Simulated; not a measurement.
**CH5FNNbO2: single points with varied inputs**

Aim: run CH5FNNbO2 under a spread of inputs, and see what each costs and gives.

Method: the settings change from run to run; program: unnamed code, Gaussian basis.

## Step 1: The geometry

The structure was relaxed beforehand with PBE0-D4 in a triple-zeta def2 set. Nb takes a core potential in def2 sets; no spin-orbit term is included.

SMILES `C[O][Nb](=[NH])([OH])[F]`, 11 atoms, charge 0, spin multiplicity 1.

Atoms are counted from 1 here; the program's logs count them from 0.

Bond lengths: C1–O2 1.400 Å, C1–H7 1.094 Å, C1–H8 1.094 Å, C1–H9 1.094 Å, O2–Nb3 1.875 Å, Nb3–N4 1.746 Å, Nb3–O5 1.901 Å, Nb3–F6 1.887 Å, N4–H10 1.008 Å, O5–H11 0.957 Å. Angles: O2–C1–H7 109.7°, O2–C1–H8 109.6°, O2–C1–H9 110.9°, H7–C1–H8 108.6°, H7–C1–H9 109.0°, H8–C1–H9 109.0°, C1–O2–Nb3 142.3°, O2–Nb3–N4 107.5°, O2–Nb3–O5 109.5°, O2–Nb3–F6 110.5°, N4–Nb3–O5 108.6°, N4–Nb3–F6 109.4°, O5–Nb3–F6 111.2°, Nb3–N4–H10 177.0°, Nb3–O5–H11 129.2°.

As a file:

```xyz
11

C     0.44740   -1.91648    0.50349
O    -0.35015   -0.77615    0.65453
Nb   -0.43325    1.04442    0.21534
N     1.00551    1.43089   -0.69533
O    -1.95137    1.36273   -0.88283
F    -0.48841    2.09856    1.77900
H    -0.10685   -2.68305   -0.04582
H     0.70893   -2.31359    1.48843
H     1.36671   -1.68114   -0.04174
H     1.85693    1.67340   -1.17763
H    -1.99014    1.70341   -1.77675
```

## Step 2: r2SCAN0/def2-SVPD

Options: density fitting with def2-universal-jkfit.

in.yaml reads:

```yaml
crystal:
  periodic: [false, false, false]
  atoms:
    - {symbol: C, position_ang: [0.447397, -1.916477, 0.503491]}
    - {symbol: O, position_ang: [-0.350153, -0.776148, 0.654533]}
    - {symbol: Nb, position_ang: [-0.433252, 1.044423, 0.215342]}
    - {symbol: N, position_ang: [1.005507, 1.430891, -0.695333]}
    - {symbol: O, position_ang: [-1.951373, 1.362728, -0.882830]}
    - {symbol: F, position_ang: [-0.488413, 2.098555, 1.778996]}
    - {symbol: H, position_ang: [-0.106846, -2.683053, -0.045816]}
    - {symbol: H, position_ang: [0.708927, -2.313589, 1.488434]}
    - {symbol: H, position_ang: [1.366710, -1.681137, -0.041741]}
    - {symbol: H, position_ang: [1.856931, 1.673401, -1.177629]}
    - {symbol: H, position_ang: [-1.990137, 1.703406, -1.776748]}
basis:
  gaussian: {orbitals: def2-SVPD, fitting: {mean_field: def2-universal-jkfit}}
hamiltonian: {xc: {name: r2SCAN0}}
output: {forces: true}
```

The run is started by

```sh
> dft run in.yaml --threads 2 --pin off --events-out ev --progress --plain --max-ram 32768MiB --backend cpu
```

Output, shortened:

```text
Functional definition: r2SCAN0
  name "r2SCAN0"
  cite "Bursch, Neugebauer, Ehlert & Grimme, J. Chem. Phys. 156, 134105 (2022) doi:10.1063/5.0086040"
  cite "Furness, Kaplan, Ning, Perdew & Sun, J. Phys. Chem. Lett. 11, 8208 (2020) doi:10.1021/acs.jpclett.0c02405"
  cite "Furness, Kaplan, Ning, Perdew & Sun, J. Phys. Chem. Lett. 11, 9248 (2020) doi:10.1021/acs.jpclett.0c03077"
  parent r2scan
[...]
728 factors; integrals over basis functions are off by at most 2.3e-1 eV
[...]
mean field -10962.01562937 eV, -402.8466440584 hartree, gradient 7.1e-5 eV, S^2 0.000000; 0 other end points of the search recorded, 0 dependent functions left out
[...]
reference -10962.01564656 eV, -402.8466446899 hartree; 28, 28 occupied and 155, 155 virtual orbitals, 728 factors
Total energy: -10962.01564656 eV, -402.8466446899 hartree
Atom 0 at     0.447397    -1.916477     0.503491 Å, force    -0.116398     0.116309     0.038462 eV/Å
Atom 1 at    -0.350153    -0.776148     0.654533 Å, force     0.100574    -0.130869    -0.025761 eV/Å
Atom 2 at    -0.433252     1.044423     0.215342 Å, force     0.113030     0.022967    -0.104020 eV/Å
Atom 3 at     1.005507     1.430891    -0.695333 Å, force    -0.122850    -0.040662     0.066903 eV/Å
Atom 4 at    -1.951373     1.362728    -0.882830 Å, force     0.025573     0.055515    -0.143376 eV/Å
Atom 5 at    -0.488413     2.098555     1.778996 Å, force    -0.002399     0.048050     0.073204 eV/Å
Atom 6 at    -0.106846    -2.683053    -0.045816 Å, force    -0.040122    -0.046515    -0.037324 eV/Å
Atom 7 at     0.708927    -2.313589     1.488434 Å, force     0.015674    -0.021907     0.066395 eV/Å
Atom 8 at     1.366710    -1.681137    -0.041741 Å, force     0.058009     0.036837    -0.038998 eV/Å
Atom 9 at     1.856931     1.673401    -1.177629 Å, force     0.001319     0.001012    -0.000893 eV/Å
Atom 10 at    -1.990137     1.703406    -1.776748 Å, force    -0.032409    -0.040736     0.105408 eV/Å
Dipole moment:     0.237928    -0.324814    -0.483647 e Å
```

Run time: 16 s. Hardware: 2 threads, shared host.

Largest force 0.169 eV/Å, dipole 3.02 D.

## Step 3: r2SCAN0/def2-mTZVP

in.yaml: that of step 2 with these lines changed.

```diff
@@ -15,4 +15,3 @@
 basis:
-  gaussian: {orbitals: def2-SVPD, fitting: {mean_field: def2-universal-jkfit}}
+  gaussian: {orbitals: def2-mTZVP}
 hamiltonian: {xc: {name: r2SCAN0}}
-output: {forces: true}
```

Same command.

Output, shortened:

```text
Functional definition: r2SCAN0
  name "r2SCAN0"
  cite "Bursch, Neugebauer, Ehlert & Grimme, J. Chem. Phys. 156, 134105 (2022) doi:10.1063/5.0086040"
  cite "Furness, Kaplan, Ning, Perdew & Sun, J. Phys. Chem. Lett. 11, 8208 (2020) doi:10.1021/acs.jpclett.0c02405"
  cite "Furness, Kaplan, Ning, Perdew & Sun, J. Phys. Chem. Lett. 11, 9248 (2020) doi:10.1021/acs.jpclett.0c03077"
  parent r2scan
[...]
1360 factors; their error is unknown
[...]
mean field -10971.72500486 eV, -403.2034570263 hartree, gradient 2.8e-5 eV, S^2 0.000000; 0 other end points of the search recorded, 0 dependent functions left out
reference -10971.72502725 eV, -403.2034578492 hartree; 28, 28 occupied and 125, 125 virtual orbitals, 1360 factors
Total energy: -10971.72502725 eV, -403.2034578492 hartree
```

Run time: 12 s. Hardware: 2 threads, shared host.

## Step 4: SPW92/def2-TZVPP

Options: density fitting with def2-universal-jkfit, high accuracy.

in.yaml: that of step 3 with these lines changed.

```diff
@@ -15,3 +15,4 @@
 basis:
-  gaussian: {orbitals: def2-mTZVP}
-hamiltonian: {xc: {name: r2SCAN0}}
+  gaussian: {orbitals: def2-TZVPP, fitting: {mean_field: def2-universal-jkfit}}
+hamiltonian: {xc: {name: SPW92}}
+accuracy: high
```

The command is unchanged.

Output:

```text
Functional definition: SPW92
  name "SPW92"
  cite "Dirac, Proc. Camb. Phil. Soc. 26, 376 (1930) doi:10.1017/S0305004100016108"
  cite "Slater, Phys. Rev. 81, 385 (1951) doi:10.1103/PhysRev.81.385"
  cite "Perdew & Wang, Phys. Rev. B 45, 13244 (1992) doi:10.1103/PhysRevB.45.13244"
  exchange = slater_x
  correlation = pw_c
728 factors; integrals over basis functions are off by at most 1.6e0 eV
mean field evaluation 1: about -10879.5255 eV, gradient 1.3e2 eV
mean field evaluation 2: about -10628.7775 eV, gradient 3.5e2 eV
mean field evaluation 4: about -10904.0276 eV, gradient 4.8e1 eV
mean field evaluation 8: about -10908.4231 eV, gradient 2.6e0 eV
mean field evaluation 16: about -10908.4360 eV, gradient 6.2e-4 eV
mean field -10908.43597284 eV, -400.8776279984 hartree, gradient 4.7e-8 eV, S^2 0.000000; 0 other end points of the search recorded, 0 dependent functions left out
reference -10908.43598039 eV, -400.8776282758 hartree; 28, 28 occupied and 253, 253 virtual orbitals, 728 factors
Total energy: -10908.43598039 eV, -400.8776282758 hartree
```

Run time: 12 s. Hardware: 2 threads, shared host.

## Step 5: BHLYP/def2-SVP

This run has atoms shaken by 0.15 Å, high accuracy, the search for lower states set to off.

in.yaml reads:

```yaml
crystal:
  periodic: [false, false, false]
  atoms:
    - {symbol: C, position_ang: [0.543427, -1.981981, 0.328140]}
    - {symbol: O, position_ang: [-0.410451, -0.723967, 0.424918]}
    - {symbol: Nb, position_ang: [-0.618912, 1.230348, 0.407744]}
    - {symbol: N, position_ang: [1.124166, 1.672666, -0.892013]}
    - {symbol: O, position_ang: [-1.874720, 1.740917, -0.852036]}
    - {symbol: F, position_ang: [-0.399736, 2.292877, 1.942498]}
    - {symbol: H, position_ang: [-0.009281, -2.606549, -0.041005]}
    - {symbol: H, position_ang: [0.836440, -2.526843, 1.463534]}
    - {symbol: H, position_ang: [1.516987, -1.685555, 0.215245]}
    - {symbol: H, position_ang: [1.963403, 1.621706, -1.305427]}
    - {symbol: H, position_ang: [-1.812033, 1.673541, -1.754313]}
basis:
  gaussian: {orbitals: def2-SVP}
hamiltonian: {xc: {name: BHLYP}}
accuracy: high
scf: {lower_state_search: off}
```

Same command.

Output, shortened:

```text
Functional definition: BHLYP
  name "BHLYP"
  cite "Becke, J. Chem. Phys. 98, 1372 (1993) doi:10.1063/1.464304"
  cite "Becke, Phys. Rev. A 38, 3098 (1988) doi:10.1103/PhysRevA.38.3098"
  cite "Lee, Yang & Parr, Phys. Rev. B 37, 785 (1988) doi:10.1103/PhysRevB.37.785"
[...]
2898 factors; integrals over basis functions are off by at most 1.1e-8 eV
[...]
mean field -10953.36153566 eV, -402.5286119803 hartree, gradient 4.6e-8 eV, S^2 0.000000; 0 other end points of the search recorded, 0 dependent functions left out
reference -10953.36156923 eV, -402.5286132141 hartree; 28, 28 occupied and 98, 98 virtual orbitals, 2898 factors
Total energy: -10953.36156923 eV, -402.5286132141 hartree
Checks for a lower state left out: stability, starts, cluster_reference, orbital_swaps, neighbouring_geometries, increment
```

It took 20 s on 2 threads, shared host.

## Step 6: PBE/def2-mTZVPP

This run has a point charge of 2.00 e beside it.

in.yaml reads:

```yaml
crystal:
  periodic: [false, false, false]
  atoms:
    - {symbol: C, position_ang: [0.447397, -1.916477, 0.503491]}
    - {symbol: O, position_ang: [-0.350153, -0.776148, 0.654533]}
    - {symbol: Nb, position_ang: [-0.433252, 1.044423, 0.215342]}
    - {symbol: N, position_ang: [1.005507, 1.430891, -0.695333]}
    - {symbol: O, position_ang: [-1.951373, 1.362728, -0.882830]}
    - {symbol: F, position_ang: [-0.488413, 2.098555, 1.778996]}
    - {symbol: H, position_ang: [-0.106846, -2.683053, -0.045816]}
    - {symbol: H, position_ang: [0.708927, -2.313589, 1.488434]}
    - {symbol: H, position_ang: [1.366710, -1.681137, -0.041741]}
    - {symbol: H, position_ang: [1.856931, 1.673401, -1.177629]}
    - {symbol: H, position_ang: [-1.990137, 1.703406, -1.776748]}
basis:
  gaussian: {orbitals: def2-mTZVPP, point_charges: [{charge: 2.00, position_ang: [5.558, -0.338, -0.760]}]}
hamiltonian: {xc: {name: PBE}}
output: {forces: true}
```

Launched as before.

Output, shortened:

```text
Functional definition: PBE
  name "PBE"
  cite "Perdew, Burke & Ernzerhof, Phys. Rev. Lett. 77, 3865 (1996) doi:10.1103/PhysRevLett.77.3865"
  parent pbe
[...]
1387 factors; their error is unknown
[...]
mean field -10969.71039156 eV, -403.1294213530 hartree, gradient 4.0e-5 eV, S^2 0.000000; 0 other end points of the search recorded, 0 dependent functions left out
[...]
reference -10969.71048078 eV, -403.1294246318 hartree; 28, 28 occupied and 145, 145 virtual orbitals, 1387 factors
Total energy: -10969.71048078 eV, -403.1294246318 hartree
Atom 0 at     0.447397    -1.916477     0.503491 Å, force    -0.283356    -0.115370     0.175736 eV/Å
Atom 1 at    -0.350153    -0.776148     0.654533 Å, force     0.039757    -0.696005     0.235934 eV/Å
Atom 2 at    -0.433252     1.044423     0.215342 Å, force    -2.070747     0.267396     0.787999 eV/Å
Atom 3 at     1.005507     1.430891    -0.695333 Å, force     2.192588     0.066062    -0.963564 eV/Å
Atom 4 at    -1.951373     1.362728    -0.882830 Å, force    -0.170474    -0.247859     0.423933 eV/Å
Atom 5 at    -0.488413     2.098555     1.778996 Å, force     0.108058     0.284390     0.461395 eV/Å
Atom 6 at    -0.106846    -2.683053    -0.045816 Å, force    -0.081838    -0.220476    -0.146391 eV/Å
Atom 7 at     0.708927    -2.313589     1.488434 Å, force     0.050306    -0.151764     0.277424 eV/Å
Atom 8 at     1.366710    -1.681137    -0.041741 Å, force     0.389299     0.100426    -0.303233 eV/Å
Atom 9 at     1.856931     1.673401    -1.177629 Å, force     0.069836     0.385510    -0.316776 eV/Å
Atom 10 at    -1.990137     1.703406    -1.776748 Å, force    -0.116352     0.289636    -0.690428 eV/Å
Dipole moment:    -0.346703    -0.264730    -0.350052 e Å
```

It took 5.5 s on 2 threads, shared host.

Largest force 2.396 eV/Å, dipole 2.69 D.

(Part 1 of 2 ends here.)
